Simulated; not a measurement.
The system is IrRu.

```
Ir Ru
1.0
     2.72491    0.00000    0.00000
    -1.36246    2.35984    0.00000
     0.00000    0.00000    4.33070
Ir Ru
1 1
Direct
  0.00000 0.00000 0.50000
  0.66667 0.33333 0.00000
```

The cell comes from a database or a generator and needn't be the stable form of this composition.

A run of the program on this cell left the log below. Logs are shortened: lines on timing, memory, paths and dates and some standing lists are left out, and cuts for length are marked.

```text
Warning: RAYON_NUM_THREADS=1 ignored (pool sized by the plan → 1); use --threads N
LAPW: plane waves up to 8.619 Å⁻¹, error target 1.0e-3 eV per atom; small_component_spin mean_spin; Ru in spheres of 1.320 Å, 26 of its electrons in bands, Dirac shells []; Ir in spheres of 1.357 Å, 41 of its electrons in bands, Dirac shells [] (how accurate: hamiltonian.pseudopotentials.lapw.basis_error, Limitations)
Engine: dft, x86_64-unknown-linux-gnu
Pseudopotentials: kind: all_electron
Pseudopotential: Ir, LAPW, valence charge 41, lapw/all_electron/scalar/gaussian/Ir, Koelling and Harmon's equation, gaussian nucleus
Pseudopotential: Ru, LAPW, valence charge 26, lapw/all_electron/scalar/gaussian/Ru, Koelling and Harmon's equation, gaussian nucleus
Functional definition: SPW92
  exchange = slater_x
  correlation = pw_c
Crystal: 2 atoms, lattice volume = 27.848 Å³
Basis set: ecut = 283.0145643972843 eV, 311 PW (Γ), exchange–correlation at level 2
Bands: 41, of which v1, the nominal top of the filled ones, is band 34 counted from 1 (33 counted from 0)
Symmetry: 12 space group operations
Space group: P-6m2 (ITA 187), of the structure as read, at distance tolerance 3.0e-5 Å
k-points: 64 of 726 (time reversal used)
Non-local potential: Ir, projectors of the file, none
Non-local potential: Ru, projectors of the file, none
Initial density: superposition of atomic densities (chi_scale 0.1, normalization cell)
Initial wavefunctions: plane waves of lowest kinetic energy (no species holds an atomic orbital)
Functional: x = slater, c = lda
iter 1 solved again at ethr=3.85e-3 eV; its pass at ethr=1.00e-1 eV (dr2=2.58e0 eV) is discarded
SCF iter   1: F=—  HF=-607930.409986 eV  |F-HF|=—  |Δ(HF+E_count)|=         —  Δρ=6.91e-2  dr2=2.58e0  ethr=3.85e-3  ⟨swp⟩=2.0  Hψ=16317  notcnv=0
[... 18 lines left out ...]
E sigma→0 (E₀):  -607929.228341 eV
Entropy (-TS):   -0.011328 eV (-5.664 meV/atom)
Fermi energy:    28.641827 eV
--- Per-component energies (eV) ---
  E_band       = -5394.924875
  E_kinetic    = 676414.559661
  E_xc         = -12720.468882
  E_electrostatic = -1271623.313455  (all electrons and nuclei)
  E_smearing   = -0.011328  (= −TS)
  E_closure    = 0.000000  (closes the sum)
  E_atoms      = -607907.733697  (free atoms, spherical and without spin; not in F)
  Σ components = -607929.234005   (vs F -607929.234005, Δ=0.00e0)
  Basis errors (estimates in eV, not in F): energy 2.3e-4 per atom: plane waves 2.0e-4 (1.0e-4 summed), levels above the bands 6.0e-121, relativity 9.6e-9, radial functions 3.0e-5, core shells 1.5e-6; eigenvalues (radial functions only) 2.7e-6; not estimated: angular momenta, meshes, grids; target (lapw.basis_error) 1.0e-3; muffin-tin radii Ru 1.320 Å, Ir 1.357 Å
--- Forces (eV/Å), atoms counted from 1 ---
  atom   1  Ir    -0.00000000     0.00000000    -0.00000000
  atom   2  Ru     0.00000000    -0.00000000     0.00000000
  max |Σ_I F_I| component: 3.70e-17 eV/Å
--- Stress (GPa, compression-positive) ---
      -11.227408      -0.000000      -0.000000
       -0.000000     -11.227408       0.000000
       -0.000000       0.000000     -13.203026
  P = ⅓ Tr σ = -11.8859 GPa (-118.859 kbar)
--- Band table (eV; the first three rows and the last of 64) ---
  k-point 0: bands = ["-256.6498", "-256.6278", "-256.6278", "-256.6144", "-256.6144", "-241.5533", "-241.5476", "-241.5476", "-241.5311", "-241.5311", "-64.3724", "-44.4702", "-28.7846", "-28.7731", "-28.7731", "-28.7574", "-28.7574", "-28.7555", "-28.7461", "-21.2328", "-20.8667", "-20.8667", "-14.5616", "-14.1055", "-14.1055", "18.5428", "21.5197", "25.0188", "25.0188", "25.4662", "26.2461", "26.2461", "26.5286", "26.5286", "28.8072", "29.2705", "29.2705", "37.2909", "42.7193", "45.0905", "45.9438"]
  k-point 1: bands = ["-256.6498", "-256.6278", "-256.6278", "-256.6144", "-256.6144", "-241.5533", "-241.5476", "-241.5476", "-241.5311", "-241.5311", "-64.3724", "-44.4704", "-28.7846", "-28.7731", "-28.7731", "-28.7574", "-28.7574", "-28.7555", "-28.7461", "-21.2257", "-20.8666", "-20.8666", "-14.5747", "-14.1058", "-14.1058", "18.8108", "21.6331", "24.9052", "24.9052", "25.3090", "25.9739", "25.9739", "26.9882", "26.9882", "27.7949", "29.2742", "29.2742", "38.6935", "42.2210", "45.0716", "46.2508"]
  k-point 2: bands = ["-256.6498", "-256.6278", "-256.6278", "-256.6144", "-256.6144", "-241.5533", "-241.5476", "-241.5476", "-241.5311", "-241.5311", "-64.3724", "-44.4709", "-28.7846", "-28.7731", "-28.7731", "-28.7574", "-28.7574", "-28.7555", "-28.7461", "-21.2115", "-20.8663", "-20.8663", "-14.6008", "-14.1064", "-14.1064", "19.4565", "21.9174", "24.7711", "24.7711", "24.9308", "25.6212", "25.6212", "26.0588", "27.7806", "27.7806", "29.1156", "29.1156", "41.5896", "41.9223", "43.8335", "47.3295"]
  k-point 63: bands = ["-256.6498", "-256.6278", "-256.6278", "-256.6144", "-256.6144", "-241.5533", "-241.5476", "-241.5476", "-241.5311", "-241.5311", "-64.3261", "-44.3613", "-28.7823", "-28.7761", "-28.7754", "-28.7564", "-28.7558", "-28.7547", "-28.7498", "-21.3308", "-21.2169", "-21.1275", "-14.6495", "-14.5179", "-14.4778", "22.7593", "22.7901", "23.6640", "23.8610", "24.7279", "25.4836", "26.7231", "27.0498", "29.1970", "29.4505", "35.4240", "35.6033", "36.5828", "39.0771", "39.3528", "40.2201"]
```

Problem. Write the input and the command behind it.

Solution. Band structure with LDA, no spin polarisation. The files as run (others can give the same):

input.yaml
```yaml
crystal:
  lattice:
    - [2.724911084, 0.0, 0.0]
    - [-1.362455542, 2.3598422218, 0.0]
    - [0.0, 0.0, 4.3306976446]
  atoms:
    - { symbol: Ir, position: [0.0, 0.0, 0.5] }
    - { symbol: Ru, position: [0.6666666667, 0.3333333333, 0.0] }
kpoints:
  mp_grid: { grid: [11, 11, 6] }
  band_path:
    path:
      - [0.0, 0.0, 0.0]
      - [0.5, 0.0, 0.0]
      - [0.3333333333, 0.3333333333, 0.0]
      - [0.0, 0.0, 0.0]
      - [0.0, 0.0, 0.5]
      - [0.5, 0.0, 0.5]
      - [0.3333333333, 0.3333333333, 0.5]
      - [0.0, 0.0, 0.5]
    npoints: 10
scf:
  occupations: { method: fermi_dirac, width: 0.05 }
hamiltonian:
  xc: lda
  pseudopotentials: { kind: all_electron, lapw: { basis_error: 0.001 } }
output:
  forces: true
  stress: true
  eigenvalues: true
```

Potentials or basis: all-electron LAPW, scalar-relativistic.
The run is started by
```bash
$ dft run input.yaml --threads 1 --pin off --max-ram 3072MiB --backend cpu --events-out ev --progress --plain --runs-dir out
```

Caveat: spin-orbit coupling is left out, which moves the levels of the heavy elements.

Run time: the LDA band structure behind this (2 atoms in its input) needed 2.2 min (wall time) on one thread of Intel Xeon at 2.5 GHz (Skylake/Cascade Lake), with a peak memory of 0.42 GiB. The host was shared, and the program was a development build.
